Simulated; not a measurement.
**CH₅AlCl₃N: single points with varied inputs**

How do the results and run time of CH₅AlCl₃N respond when the settings are drawn wide?

Computed with an electronic-structure code, Gaussian basis. Level: the settings change from run to run.

## Step 1: The molecule

The structure was relaxed beforehand with PBE0-D4 in a triple-zeta def2 set.

SMILES `C[NH2+][Al-]([Cl])([Cl])[Cl]`, 11 atoms, charge 0, spin multiplicity 1.

Atoms are counted from 1 here; the program's logs count them from 0.

Bond lengths: C1–N2 1.477 Å, C1–H7 1.090 Å, C1–H8 1.089 Å, C1–H9 1.089 Å, N2–Al3 1.990 Å, N2–H10 1.018 Å, N2–H11 1.018 Å, Al3–Cl4 2.114 Å, Al3–Cl5 2.114 Å, Al3–Cl6 2.114 Å. Angles: N2–C1–H7 111.3°, N2–C1–H8 108.6°, N2–C1–H9 108.6°, H7–C1–H8 109.8°, H7–C1–H9 109.8°, H8–C1–H9 108.6°, C1–N2–Al3 115.8°, C1–N2–H10 110.2°, C1–N2–H11 110.2°, Al3–N2–H10 107.1°, Al3–N2–H11 107.1°, H10–N2–H11 105.9°, N2–Al3–Cl4 102.1°, N2–Al3–Cl5 100.2°, N2–Al3–Cl6 102.1°, Cl4–Al3–Cl5 116.1°, Cl4–Al3–Cl6 116.3°, Cl5–Al3–Cl6 116.1°.

Geometry (Å):

| atom | x (Å) | y (Å) | z (Å) |
| --- | --- | --- | --- |
| C1 | -0.0318 | -1.1088 | 0.9203 |
| N2 | 0.6431 | -0.2718 | -0.0928 |
| Al3 | -0.4224 | 1.2477 | -0.8101 |
| Cl4 | -2.0824 | 0.2587 | -1.6663 |
| Cl5 | 0.9701 | 2.0742 | -2.1695 |
| Cl6 | -0.8047 | 2.3807 | 0.9327 |
| H7 | 0.6156 | -1.9167 | 1.2628 |
| H8 | -0.9376 | -1.5227 | 0.4804 |
| H9 | -0.3108 | -0.4770 | 1.7619 |
| H10 | 1.5013 | 0.1193 | 0.2893 |
| H11 | 0.9251 | -0.8408 | -0.8879 |

## Step 2: SVWN5/def2-TZVPP

Options: multiplicity 3.

Input file in.yaml:

```yaml
crystal:
  periodic: [false, false, false]
  atoms:
    - {symbol: C, position_ang: [-0.031786, -1.108779, 0.920250]}
    - {symbol: N, position_ang: [0.643119, -0.271795, -0.092796]}
    - {symbol: Al, position_ang: [-0.422398, 1.247750, -0.810123]}
    - {symbol: Cl, position_ang: [-2.082431, 0.258742, -1.666350]}
    - {symbol: Cl, position_ang: [0.970082, 2.074166, -2.169460]}
    - {symbol: Cl, position_ang: [-0.804707, 2.380720, 0.932661]}
    - {symbol: H, position_ang: [0.615574, -1.916653, 1.262813]}
    - {symbol: H, position_ang: [-0.937611, -1.522694, 0.480356]}
    - {symbol: H, position_ang: [-0.310762, -0.477013, 1.761922]}
    - {symbol: H, position_ang: [1.501252, 0.119309, 0.289288]}
    - {symbol: H, position_ang: [0.925070, -0.840752, -0.887861]}
basis:
  gaussian: {orbitals: def2-TZVPP}
magnetization: {spin_polarized: true, initial_magnetization: 2}
hamiltonian: {xc: {name: SVWN5}}
```

Command:

```sh
dft run in.yaml --threads 4 --pin off --events-out ev --progress --plain --max-ram 11315MiB
```

The program printed:

```text
Functional definition: SVWN5
  name "SVWN5"
  cite "Dirac, Proc. Camb. Phil. Soc. 26, 376 (1930) doi:10.1017/S0305004100016108"
  cite "Slater, Phys. Rev. 81, 385 (1951) doi:10.1103/PhysRev.81.385"
  cite "Vosko, Wilk & Nusair, Can. J. Phys. 58, 1200 (1980) doi:10.1139/p80-159"
  exchange = slater_x
  correlation = vwn5_c
1781 factors; their error is unknown
mean field evaluation 1: about -46584.1837 eV, gradient 6.6e1 eV
mean field evaluation 2: about -46444.9119 eV, gradient 1.5e2 eV
mean field evaluation 4: about -46594.5461 eV, gradient 3.7e1 eV
mean field evaluation 8: about -46604.1211 eV, gradient 8.7e0 eV
mean field evaluation 16: about -46604.7708 eV, gradient 7.6e-2 eV
mean field evaluation 32: about -46604.7323 eV, gradient 1.2e-4 eV
mean field evaluation 64: about -46604.3226 eV, gradient 6.2e0 eV
mean field evaluation 96: about -46602.7719 eV, gradient 5.9e0 eV
mean field -46604.73226080 eV, -1712.6923207624 hartree, gradient 2.8e-6 eV, S^2 2.001083; 10 other end points of the search recorded, 0 dependent functions left out
reference -46604.73230389 eV, -1712.6923223457 hartree; 42, 40 occupied and 258, 260 virtual orbitals, 1781 factors
Total energy: -46604.73230389 eV, -1712.6923223457 hartree
```

Wall time 25 s (4 threads of Arm Neoverse V1, shared host); peak memory 1.3 GiB.

⟨S²⟩ 2.001.

## Step 3: wB97X-V/ANO-RCC-VTZP

Set apart from the defaults: the search for lower states set to off.

Edit in.yaml of step 2 so:

```diff
@@ -15,4 +15,4 @@
 basis:
-  gaussian: {orbitals: def2-TZVPP}
-magnetization: {spin_polarized: true, initial_magnetization: 2}
-hamiltonian: {xc: {name: SVWN5}}
+  gaussian: {orbitals: ANO-RCC-VTZP}
+hamiltonian: {xc: {name: wB97X-V}}
+scf: {lower_state_search: off}
```

The command is unchanged.

The program printed:

```text
Functional definition: wB97X-V
  name "wB97X-V"
  cite "Mardirossian & Head-Gordon, Phys. Chem. Chem. Phys. 16, 9904 (2014) doi:10.1039/C3CP54374A"
  cite "Becke, J. Chem. Phys. 107, 8554 (1997) doi:10.1063/1.475007"
  cite "Vydrov & Van Voorhis, J. Chem. Phys. 133, 244103 (2010) doi:10.1063/1.3521275"
  parameter omega = 0.3/bohr
  parameter cx = 0.167
  parameter cx1 = 0.603
  parameter cx2 = 1.194
  parameter css0 = 0.556
  parameter css1 = -0.257
  parameter cos0 = 1.219
  parameter cos1 = -1.850
  parameter b = 6.0
  parameter c = 0.01
  exchange = spin_sum(e_x_unif_sr(omega)*poly(b97_u_x, 1 - cx, cx1, cx2)) + cx*exact_x_sr(omega) + exact_x_lr(omega)
  correlation = spin_sum(e_c_pw_same_spin*poly(b97_u_same, css0, css1))
      + integral(e_c_pw_opposite_spin*poly(b97_u_opposite, cos0, cos1)) + vv10(b, c)
these checks for a lower state are left out or cut short: stability, starts, cluster_reference, orbital_swaps, neighbouring_geometries, increment
2131 factors; their error is unknown
470 factors; integrals over basis functions are off by at most 6.3e-6 eV
mean field evaluation 1: about -46902.7929 eV, gradient 3.9e1 eV
mean field evaluation 2: about -46904.5859 eV, gradient 2.9e1 eV
mean field evaluation 4: about -46906.1483 eV, gradient 1.5e0 eV
mean field evaluation 8: about -46906.1628 eV, gradient 8.0e-2 eV
mean field evaluation 16: about -46906.2280 eV, gradient 4.1e-5 eV
mean field -46906.22797111 eV, -1723.7720837550 hartree, gradient 7.5e-6 eV, S^2 0.000000; 0 other end points of the search recorded, 0 dependent functions left out
reference -46906.22796790 eV, -1723.7720836370 hartree; 41, 41 occupied and 225, 225 virtual orbitals, 2131 factors
Total energy: -46906.22796790 eV, -1723.7720836370 hartree
Relativity: scalar
Checks for a lower state left out: stability, starts, cluster_reference, orbital_swaps, neighbouring_geometries, increment
```

Run time: 18 s. Hardware: 4 threads of Arm Neoverse V1, shared host; peak memory 1.2 GiB.

## Step 4: r2SCAN0/def2-SVP

This run has multiplicity 3, atoms shaken by 0.08 Å, a point charge of 1.00 e beside it.

Input file in.yaml:

```yaml
crystal:
  periodic: [false, false, false]
  atoms:
    - {symbol: C, position_ang: [-0.060548, -1.144855, 0.770029]}
    - {symbol: N, position_ang: [0.630566, -0.393977, -0.049277]}
    - {symbol: Al, position_ang: [-0.463580, 1.218827, -0.769478]}
    - {symbol: Cl, position_ang: [-2.087832, 0.121304, -1.634826]}
    - {symbol: Cl, position_ang: [0.979781, 2.059555, -2.042630]}
    - {symbol: Cl, position_ang: [-0.728656, 2.430750, 0.945279]}
    - {symbol: H, position_ang: [0.694958, -1.931769, 1.248856]}
    - {symbol: H, position_ang: [-0.894564, -1.571972, 0.554125]}
    - {symbol: H, position_ang: [-0.393530, -0.419716, 1.789811]}
    - {symbol: H, position_ang: [1.373284, 0.204777, 0.422458]}
    - {symbol: H, position_ang: [0.920532, -0.849274, -1.100802]}
basis:
  gaussian: {orbitals: def2-SVP, point_charges: [{charge: 1.00, position_ang: [5.300, 0.190, -0.081]}]}
magnetization: {spin_polarized: true, initial_magnetization: 2}
hamiltonian: {xc: {name: r2SCAN0}}
```

The command is unchanged.

The program printed:

```text
Functional definition: r2SCAN0
  name "r2SCAN0"
  cite "Bursch, Neugebauer, Ehlert & Grimme, J. Chem. Phys. 156, 134105 (2022) doi:10.1063/5.0086040"
  cite "Furness, Kaplan, Ning, Perdew & Sun, J. Phys. Chem. Lett. 11, 8208 (2020) doi:10.1021/acs.jpclett.0c02405"
  cite "Furness, Kaplan, Ning, Perdew & Sun, J. Phys. Chem. Lett. 11, 9248 (2020) doi:10.1021/acs.jpclett.0c03077"
  parent r2scan
  parameter a = 0.25
  parameter k0 = 0.174
  parameter k1 = 0.065
  parameter a1 = 4.9479
  exchange = (1 - a)*r2scan_x(k0 = k0, k1 = k1, a1 = a1) + a*exact_x
  correlation = r2scan_c
1185 factors; integrals over basis functions are off by at most 9.3e-4 eV
mean field evaluation 1: about -46743.2154 eV, gradient 3.6e1 eV
mean field evaluation 2: about -46720.0065 eV, gradient 7.0e1 eV
mean field evaluation 4: about -46749.1461 eV, gradient 1.6e1 eV
mean field evaluation 8: about -46750.8889 eV, gradient 3.2e-1 eV
mean field evaluation 16: about -46751.1493 eV, gradient 1.3e-2 eV
mean field evaluation 32: about -46751.1493 eV, gradient 6.1e-5 eV
mean field -46751.14931018 eV, -1718.0730480820 hartree, gradient 2.5e-5 eV, S^2 2.011210; 5 other end points of the search recorded, 0 dependent functions left out
reference -46751.14932032 eV, -1718.0730484547 hartree; 42, 40 occupied and 83, 85 virtual orbitals, 1185 factors
Total energy: -46751.14932032 eV, -1718.0730484547 hartree
```

Wall time 19 s (4 threads of Arm Neoverse V1, shared host).

⟨S²⟩ 2.011.

## Step 5: PBE/6-31G

This run has relativity set to none.

Input file in.yaml:

```yaml
crystal:
  periodic: [false, false, false]
  atoms:
    - {symbol: C, position_ang: [-0.031786, -1.108779, 0.920250]}
    - {symbol: N, position_ang: [0.643119, -0.271795, -0.092796]}
    - {symbol: Al, position_ang: [-0.422398, 1.247750, -0.810123]}
    - {symbol: Cl, position_ang: [-2.082431, 0.258742, -1.666350]}
    - {symbol: Cl, position_ang: [0.970082, 2.074166, -2.169460]}
    - {symbol: Cl, position_ang: [-0.804707, 2.380720, 0.932661]}
    - {symbol: H, position_ang: [0.615574, -1.916653, 1.262813]}
    - {symbol: H, position_ang: [-0.937611, -1.522694, 0.480356]}
    - {symbol: H, position_ang: [-0.310762, -0.477013, 1.761922]}
    - {symbol: H, position_ang: [1.501252, 0.119309, 0.289288]}
    - {symbol: H, position_ang: [0.925070, -0.840752, -0.887861]}
basis:
  gaussian: {orbitals: 6-31G}
hamiltonian: {xc: {name: PBE}, pseudopotentials: {relativity: none}}
output: {forces: true}
```

Same command.

The program printed:

```text
Functional definition: PBE
  name "PBE"
  cite "Perdew, Burke & Ernzerhof, Phys. Rev. Lett. 77, 3865 (1996) doi:10.1103/PhysRevLett.77.3865"
  parent pbe
  parameter kappa = 0.804
  parameter beta = 0.06672455060314922
  exchange = pbe_x(kappa = kappa, mu = beta*pi^2/3)
  correlation = pbe_c(beta = beta)
977 factors; integrals over basis functions are off by at most 1.9e-4 eV
mean field evaluation 1: about -46746.4307 eV, gradient 5.4e1 eV
mean field evaluation 2: about -46738.5587 eV, gradient 7.9e1 eV
mean field evaluation 4: about -46753.2317 eV, gradient 2.8e0 eV
mean field evaluation 8: about -46753.2423 eV, gradient 1.4e-1 eV
mean field -46753.24238811 eV, -1718.1499672770 hartree, gradient 3.8e-5 eV, S^2 0.000000; 0 other end points of the search recorded, 0 dependent functions left out
the calculation of the forces begins
reference -46753.24243060 eV, -1718.1499688387 hartree; 41, 41 occupied and 39, 39 virtual orbitals, 977 factors
Total energy: -46753.24243060 eV, -1718.1499688387 hartree
Atom 0 at    -0.031786    -1.108779     0.920250 Å, force    -0.298347    -0.245217     0.345974 eV/Å
Atom 1 at     0.643119    -0.271795    -0.092796 Å, force     0.153466     0.175483    -0.218190 eV/Å
Atom 2 at    -0.422398     1.247750    -0.810123 Å, force     0.200379    -0.411331     0.237109 eV/Å
Atom 3 at    -2.082431     0.258742    -1.666350 Å, force    -1.280614    -0.755884    -0.669681 eV/Å
Atom 4 at     0.970082     2.074166    -2.169460 Å, force     1.087092     0.633494    -1.051622 eV/Å
Atom 5 at    -0.804707     2.380720     0.932661 Å, force    -0.293259     0.883845     1.338770 eV/Å
Atom 6 at     0.615574    -1.916653     1.262813 Å, force     0.193351    -0.274697     0.129520 eV/Å
Atom 7 at    -0.937611    -1.522694     0.480356 Å, force    -0.314699    -0.164573    -0.105273 eV/Å
Atom 8 at    -0.310762    -0.477013     1.761922 Å, force    -0.112429     0.172514     0.307861 eV/Å
Atom 9 at     1.501252     0.119309     0.289288 Å, force     0.540021     0.338746     0.266497 eV/Å
Atom 10 at     0.925070    -0.840752    -0.887861 Å, force     0.125038    -0.352380    -0.580964 eV/Å
Dipole moment:     0.756419    -1.201217     0.608980 e Å
```

It took 1.6 s on 4 threads of Arm Neoverse V1, shared host.

Largest force 1.640 eV/Å, dipole 7.42 D.

## Step 6: BCCD(T)/STO-3G

Options: atoms shaken by 0.08 Å.

Input file in.yaml:

```yaml
crystal:
  periodic: [false, false, false]
  atoms:
    - {symbol: C, position_ang: [-0.052994, -1.118472, 0.781508]}
    - {symbol: N, position_ang: [0.677914, -0.323265, -0.250368]}
    - {symbol: Al, position_ang: [-0.400141, 1.301527, -0.903141]}
    - {symbol: Cl, position_ang: [-2.201734, 0.109429, -1.711896]}
    - {symbol: Cl, position_ang: [1.058555, 1.927947, -2.296484]}
    - {symbol: Cl, position_ang: [-0.785547, 2.462804, 0.861086]}
    - {symbol: H, position_ang: [0.616020, -1.929542, 1.299630]}
    - {symbol: H, position_ang: [-0.932230, -1.421250, 0.547844]}
    - {symbol: H, position_ang: [-0.243232, -0.408948, 1.686318]}
    - {symbol: H, position_ang: [1.468288, 0.075648, 0.278003]}
    - {symbol: H, position_ang: [0.958310, -0.896102, -0.891637]}
basis:
  gaussian: {orbitals: STO-3G}
hamiltonian: {xc: {name: HF}}
correlation: {method: bccd_t}
```

Launched as before.

The program printed:

```text
Functional definition: HF
  name "HF"
  cite "Fock, Z. Phys. 61, 126 (1930) doi:10.1007/BF01340294"
  parent pbe
  exchange = exact_x
  correlation = 0
602 factors; integrals over basis functions are off by at most 3.5e-5 eV
mean field evaluation 1: about -46176.4242 eV, gradient 2.6e1 eV
mean field evaluation 2: about -46176.5613 eV, gradient 2.6e1 eV
mean field evaluation 4: about -46179.7811 eV, gradient 1.3e0 eV
mean field evaluation 8: about -46179.7907 eV, gradient 2.2e-5 eV
mean field evaluation 16: about -46179.6509 eV, gradient 6.4e-2 eV
mean field -46179.79068821 eV, -1697.0760060052 hartree, gradient 8.3e-7 eV, S^2 0.000000; 0 other end points of the search recorded, 0 dependent functions left out
22 core orbitals not correlated: weight in the atoms' cores, before any rotation towards them, 0.999 or more for the frozen orbitals, at most 0.000 for the correlated occupied ones
reference -46179.79068821 eV, -1697.0760060052 hartree; 19, 19 occupied and 10, 10 virtual orbitals, 602 factors
second order -3.76959933 eV of doubles, -0.00000000 eV of singles
cycle   1  -4.48409078 eV  change   -7.1e-1 eV  update   7.1e-2
cycle   2  -4.79385161 eV  change   -3.1e-1 eV  update   2.3e-2
cycle   3  -4.84161010 eV  change   -4.8e-2 eV  update   6.1e-3
cycle   4  -4.84761199 eV  change   -6.0e-3 eV  update   1.7e-3
cycle   5  -4.84831942 eV  change   -7.1e-4 eV  update   4.1e-4
cycle   6  -4.84833617 eV  change   -1.7e-5 eV  update   1.1e-4
cycle   7  -4.84832312 eV  change    1.3e-5 eV  update   2.6e-5
perturbative correction -0.06971725 eV, -0.0025620616 hartree
Total energy: -46184.70872858 eV, -1697.2567406552 hartree
```

Wall time 0.5 s (4 threads of Arm Neoverse V1, shared host).

(Continued in part 2 of 2.)
